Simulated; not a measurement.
# ZnSe₂: a line through a two-coordinate scan

Aim: follow the energy of ZnSe₂ (Pa-3, No. 205; 12 atoms in the cell) along one coordinate, c/a of the conventional cell, with the other held at volume per atom = 24.91 Å³.

Method: DFT PBE, scalar-relativistic, plane waves, PAW.

1 further run of the same task is left out (set aside as unsound or not needed).

## 1. Starting point

It takes space group Pa-3 (No. 205, cubic). Conventional cell: a = 6.364 Å, b = 6.364 Å, c = 6.364 Å, α = 90.00°, β = 90.00°, γ = 90.00°. Zn (site symmetry -3) is surrounded by 6 Se at 2.68 Å. Se (site symmetry 3) is surrounded by 1 Se at 2.39 Å and 3 Zn at 2.68 Å.

Structure file:

```cif
data_structure
_symmetry_space_group_name_H-M 'P 1'
_symmetry_Int_Tables_number 1
_cell_length_a 6.3636
_cell_length_b 6.3636
_cell_length_c 6.3636
_cell_angle_alpha 90.000
_cell_angle_beta 90.000
_cell_angle_gamma 90.000
_cell_volume 257.69
loop_
_atom_site_label
_atom_site_type_symbol
_atom_site_fract_x
_atom_site_fract_y
_atom_site_fract_z
_atom_site_occupancy
Zn1 Zn 0.50000 0.50000 0.00000 1
Zn2 Zn 0.50000 0.00000 0.50000 1
Zn3 Zn 0.00000 0.50000 0.50000 1
Zn4 Zn 0.00000 0.00000 0.00000 1
Se1 Se 0.10863 0.89137 0.39137 1
Se2 Se 0.89137 0.39137 0.10863 1
Se3 Se 0.39137 0.10863 0.89137 1
Se4 Se 0.60863 0.60863 0.60863 1
Se5 Se 0.89137 0.10863 0.60863 1
Se6 Se 0.10863 0.60863 0.89137 1
Se7 Se 0.60863 0.89137 0.10863 1
Se8 Se 0.39137 0.39137 0.39137 1
```

It goes back to an entry of the Materials Project, which need not be the stable form.

This cell was relaxed beforehand with the same method: volume 21.47 Å³/atom, gap on the mesh 0.80 eV.

## 2. Plan of the line

The energy is mapped over volume and the cell's shape.

- volume per atom: 5 values from 18.04 to 24.91 Å³
- c/a of the conventional cell: 5 values from 0.886 to 1.128

Nothing else is relaxed (fractional coordinates fixed). Energies count from the relaxed crystal. Points are written as (first, second).

## 3. Point (24.91 Å³, 0.886)

Input file input.yaml:

```yaml
crystal:
  lattice:
    - [6.9605209036, 0.0, 0.0]
    - [0.0, 6.9605209036, 0.0]
    - [0.0, 0.0, 6.169805729]
  atoms:
    - { symbol: Zn, position: [0.5, 0.5, 0.0] }
    - { symbol: Zn, position: [0.5, 0.0, 0.5] }
    - { symbol: Zn, position: [0.0, 0.5, 0.5] }
    - { symbol: Zn, position: [0.0, 0.0, 0.0] }
    - { symbol: Se, position: [0.108628966, 0.891371034, 0.391371034] }
    - { symbol: Se, position: [0.891371034, 0.391371034, 0.108628966] }
    - { symbol: Se, position: [0.391371034, 0.108628966, 0.891371034] }
    - { symbol: Se, position: [0.608628966, 0.608628966, 0.608628966] }
    - { symbol: Se, position: [0.891371034, 0.108628966, 0.608628966] }
    - { symbol: Se, position: [0.108628966, 0.608628966, 0.891371034] }
    - { symbol: Se, position: [0.608628966, 0.891371034, 0.108628966] }
    - { symbol: Se, position: [0.391371034, 0.391371034, 0.391371034] }
basis:
  ecutwfc: 520.0
kpoints:
  mp_grid: { grid: [6, 6, 6] }
hamiltonian:
  xc: pbe
  pseudopotentials: { kind: paw, paw: { folder: soft_1 } }
scf:
  occupations: { method: gaussian, width: 0.05 }
output:
  forces: true
  stress: true
  eigenvalues: true
```

The run is started by

```console
dft run input.yaml --threads 4 --pin off --max-ram 8192MiB --backend cpu --events-out ev --progress --plain --runs-dir out
```

The log of the run (excerpt; [...] marks lines left out):

```text
Warning: RAYON_NUM_THREADS=4 ignored (pool sized by the plan → 4); use --threads N
[...]
Pseudopotentials: kind: paw
Pseudopotential: Zn, paw, valence charge 12, recommended cutoff 420 eV (normal), <dir>
Pseudopotential: Se, paw, valence charge 16, recommended cutoff 420 eV (normal), <dir>
Functional definition: PBE
[...]
Crystal: 12 atoms, lattice volume = 298.920 Å³
Basis set: ecut = 520 eV, 8035 PW (Γ), exchange–correlation on 108×108×96 points (8 copies of the dense FFT grid, shifted against one another)
Bands: 106, of which v1, the nominal top of the filled ones, is band 88 counted from 1 (87 counted from 0)
Symmetry: 8 space group operations
Space group: Pbca (ITA 61), of the structure as read, at distance tolerance 6.7e-5 Å
k-points: 64 of 216
[...]
SCF iter   1: F=—  HF=-57035.189050 eV  |F-HF|=—  |Δ(HF+E_count)|=         —  Δρ=6.63e-2  dr2=1.04e1  ethr=3.10e-3  ⟨swp⟩=6.3  Hψ=27089  notcnv=0  defer=36
[...]
SCF iter  10: F=-57031.759503 eV  HF=-57031.759503 eV  |F-HF|=9.84e-9  |Δ(HF+E_count)|=   1.62e-7  Δρ=1.75e-6  dr2=8.49e-9  ethr=5.68e-11  ⟨swp⟩=10.8  Hψ=27206  notcnv=0
[...]
SCF converged after 10 iterations
Free energy (F): -57031.759503 eV
[...]
E sigma→0 (E₀):  -57031.759503 eV
Fermi energy:    6.738928 eV
[...]
--- Forces (eV/Å), atoms counted from 1 ---
  atom   1  Zn     0.00000000     0.00000000     0.00000000
  atom   2  Zn     0.00000000     0.00000000     0.00000000
  atom   3  Zn     0.00000000     0.00000000     0.00000000
  atom   4  Zn     0.00000000     0.00000000     0.00000000
  atom   5  Se    -0.57960550     0.61759083     0.06909814
  atom   6  Se     0.57960550     0.61759083    -0.06909814
  atom   7  Se     0.57960550    -0.61759083     0.06909814
  atom   8  Se    -0.57960550    -0.61759083    -0.06909814
[...]
--- Stress (GPa, compression-positive) ---
       -6.416475       0.000000       0.000000
        0.000000      -6.370996       0.000000
        0.000000       0.000000      -5.610415
  P = ⅓ Tr σ = -6.1326 GPa (-61.326 kbar)
--- Band table (eV; the first three rows and the last of 64) ---
[...]
```

Run time: 35 s. Hardware: 4 threads of AMD EPYC 7B13 (Zen 3), shared host; peak memory 2.3 GiB.

On the map this point reads 86 meV/atom.

## 4. The run at (24.91 Å³, 0.942)

Edit input.yaml of step 3 so:

```diff
@@ -2,5 +2,5 @@
   lattice:
-    - [6.9605209036, 0.0, 0.0]
-    - [0.0, 6.9605209036, 0.0]
-    - [0.0, 0.0, 6.169805729]
+    - [6.821997403, 0.0, 0.0]
+    - [0.0, 6.821997403, 0.0]
+    - [0.0, 0.0, 6.4229105549]
   atoms:
```

The run is started by

```console
dft run input.yaml --threads 4 --pin off --max-ram 8192MiB --backend cpu --events-out ev --progress --plain --runs-dir out
```

The log of the run (excerpt; [...] marks lines left out):

```text
Warning: RAYON_NUM_THREADS=4 ignored (pool sized by the plan → 4); use --threads N
[...]
[... 4 set-up lines as earlier in the session ...]
[...]
Crystal: 12 atoms, lattice volume = 298.920 Å³
Basis set: ecut = 520 eV, 7991 PW (Γ), exchange–correlation on 108×108×96 points (8 copies of the dense FFT grid, shifted against one another)
Bands: 106, of which v1, the nominal top of the filled ones, is band 88 counted from 1 (87 counted from 0)
[... 2 set-up lines as earlier in the session ...]
k-points: 64 of 216
[...]
SCF iter   1: F=—  HF=-57035.212631 eV  |F-HF|=—  |Δ(HF+E_count)|=         —  Δρ=6.65e-2  dr2=1.04e1  ethr=3.10e-3  ⟨swp⟩=6.1  Hψ=26543  notcnv=0  defer=48
[...]
SCF iter  10: F=-57031.787663 eV  HF=-57031.787663 eV  |F-HF|=1.05e-8  |Δ(HF+E_count)|=   1.83e-7  Δρ=1.60e-6  dr2=7.69e-9  ethr=5.68e-11  ⟨swp⟩=10.8  Hψ=26507  notcnv=0
[...]
SCF converged after 10 iterations
Free energy (F): -57031.787663 eV
[...]
E sigma→0 (E₀):  -57031.787663 eV
Fermi energy:    6.732761 eV
[...]
--- Forces (eV/Å), atoms counted from 1 ---
  atom   1  Zn     0.00000000     0.00000000    -0.00000000
  atom   2  Zn    -0.00000000     0.00000000     0.00000000
  atom   3  Zn     0.00000000     0.00000000     0.00000000
  atom   4  Zn    -0.00000000     0.00000000    -0.00000000
  atom   5  Se    -0.46274833     0.49094513     0.20404625
  atom   6  Se     0.46274833     0.49094513    -0.20404625
  atom   7  Se     0.46274833    -0.49094513     0.20404625
  atom   8  Se    -0.46274833    -0.49094513    -0.20404625
[...]
--- Stress (GPa, compression-positive) ---
       -6.665706       0.000000       0.000000
        0.000000      -6.671998       0.000000
        0.000000       0.000000      -6.575679
  P = ⅓ Tr σ = -6.6378 GPa (-66.378 kbar)
--- Band table (eV; the first three rows and the last of 64) ---
[...]
```

It took 36 s on 4 threads of AMD EPYC 7B13 (Zen 3), shared host; peak memory 2.3 GiB.

On the map this point reads 84 meV/atom.

## 5. Grid point (24.91 Å³, 1.000)

Edit input.yaml of step 4 so:

```diff
@@ -2,5 +2,5 @@
   lattice:
-    - [6.821997403, 0.0, 0.0]
-    - [0.0, 6.821997403, 0.0]
-    - [0.0, 0.0, 6.4229105549]
+    - [6.6862866463, 0.0, 0.0]
+    - [0.0, 6.6862866463, 0.0]
+    - [0.0, 0.0, 6.6862866463]
   atoms:
```

The run is started by

```console
dft run input.yaml --threads 4 --pin off --max-ram 8192MiB --backend cpu --events-out ev --progress --plain --runs-dir out
```

The log of the run (excerpt; [...] marks lines left out):

```text
Warning: RAYON_NUM_THREADS=4 ignored (pool sized by the plan → 4); use --threads N
[...]
[... 4 set-up lines as earlier in the session ...]
[...]
Crystal: 12 atoms, lattice volume = 298.920 Å³
Basis set: ecut = 520 eV, 8121 PW (Γ), exchange–correlation on 100×100×100 points (8 copies of the dense FFT grid, shifted against one another)
Bands: 106, of which v1, the nominal top of the filled ones, is band 88 counted from 1 (87 counted from 0)
Symmetry: 24 space group operations
Space group: Pa-3 (ITA 205), of the structure as read, at distance tolerance 6.7e-5 Å
k-points: 24 of 216
[...]
SCF iter   1: F=—  HF=-57035.206981 eV  |F-HF|=—  |Δ(HF+E_count)|=         —  Δρ=6.66e-2  dr2=1.04e1  ethr=3.10e-3  ⟨swp⟩=6.1  Hψ=9906  notcnv=0  defer=29
[...]
SCF iter  10: F=-57031.788942 eV  HF=-57031.788942 eV  |F-HF|=9.87e-9  |Δ(HF+E_count)|=   1.56e-7  Δρ=1.77e-6  dr2=8.18e-9  ethr=5.68e-11  ⟨swp⟩=10.8  Hψ=10042  notcnv=0
[...]
SCF converged after 10 iterations
Free energy (F): -57031.788942 eV
[...]
E sigma→0 (E₀):  -57031.788942 eV
Fermi energy:    6.760025 eV
[...]
--- Forces (eV/Å), atoms counted from 1 ---
  atom   1  Zn     0.00000000    -0.00000000    -0.00000000
  atom   2  Zn     0.00000000    -0.00000000     0.00000000
  atom   3  Zn     0.00000000    -0.00000000     0.00000000
  atom   4  Zn     0.00000000    -0.00000000    -0.00000000
  atom   5  Se    -0.37296868     0.37296868     0.37296868
  atom   6  Se     0.37296868     0.37296868    -0.37296868
  atom   7  Se     0.37296868    -0.37296868     0.37296868
  atom   8  Se    -0.37296868    -0.37296868    -0.37296868
[...]
--- Stress (GPa, compression-positive) ---
       -6.812464       0.000000       0.000000
        0.000000      -6.812464       0.000000
        0.000000       0.000000      -6.812464
  P = ⅓ Tr σ = -6.8125 GPa (-68.125 kbar)
--- Band table (eV; the first three rows and the last of 24) ---
[...]
```

It took 15 s on 4 threads of AMD EPYC 7B13 (Zen 3), shared host; peak memory 1.6 GiB.

On the map this point reads 84 meV/atom.

## 6. Point (24.91 Å³, 1.062)

Edit input.yaml of step 5 so:

```diff
@@ -2,5 +2,5 @@
   lattice:
-    - [6.6862866463, 0.0, 0.0]
-    - [0.0, 6.6862866463, 0.0]
-    - [0.0, 0.0, 6.6862866463]
+    - [6.5533473587, 0.0, 0.0]
+    - [0.0, 6.5533473587, 0.0]
+    - [0.0, 0.0, 6.9603102297]
   atoms:
```

The run is started by

```console
dft run input.yaml --threads 4 --pin off --max-ram 8192MiB --backend cpu --events-out ev --progress --plain --runs-dir out
```

The log of the run (excerpt; [...] marks lines left out):

```text
Warning: RAYON_NUM_THREADS=4 ignored (pool sized by the plan → 4); use --threads N
[...]
[... 4 set-up lines as earlier in the session ...]
[...]
Crystal: 12 atoms, lattice volume = 298.920 Å³
Basis set: ecut = 520 eV, 8049 PW (Γ), exchange–correlation on 100×100×108 points (8 copies of the dense FFT grid, shifted against one another)
Bands: 106, of which v1, the nominal top of the filled ones, is band 88 counted from 1 (87 counted from 0)
[... 2 set-up lines as earlier in the session ...]
k-points: 64 of 216
[...]
SCF iter   1: F=—  HF=-57035.209546 eV  |F-HF|=—  |Δ(HF+E_count)|=         —  Δρ=6.65e-2  dr2=1.04e1  ethr=3.10e-3  ⟨swp⟩=6.3  Hψ=26977  notcnv=0  defer=42
[...]
SCF iter  10: F=-57031.784292 eV  HF=-57031.784292 eV  |F-HF|=9.97e-9  |Δ(HF+E_count)|=   1.96e-7  Δρ=1.53e-6  dr2=7.22e-9  ethr=5.68e-11  ⟨swp⟩=11.0  Hψ=26433  notcnv=0
[...]
SCF converged after 10 iterations
Free energy (F): -57031.784292 eV
[...]
E sigma→0 (E₀):  -57031.784292 eV
Fermi energy:    6.822997 eV
[...]
--- Forces (eV/Å), atoms counted from 1 ---
  atom   1  Zn     0.00000000     0.00000000     0.00000000
  atom   2  Zn    -0.00000000     0.00000000     0.00000000
  atom   3  Zn     0.00000000     0.00000000     0.00000000
  atom   4  Zn    -0.00000000    -0.00000000    -0.00000000
  atom   5  Se    -0.32594003     0.28083683     0.54831936
  atom   6  Se     0.32594003     0.28083683    -0.54831936
  atom   7  Se     0.32594003    -0.28083683     0.54831936
  atom   8  Se    -0.32594003    -0.28083683    -0.54831936
[...]
--- Stress (GPa, compression-positive) ---
       -6.570775       0.000000       0.000000
        0.000000      -6.579485       0.000000
        0.000000       0.000000      -6.787150
  P = ⅓ Tr σ = -6.6458 GPa (-66.458 kbar)
--- Band table (eV; the first three rows and the last of 64) ---
[...]
```

Run time: 35 s. Hardware: 4 threads of AMD EPYC 7B13 (Zen 3), shared host; peak memory 2.3 GiB.

That is 84 meV/atom from the zero.

[end of part 1 of 2]
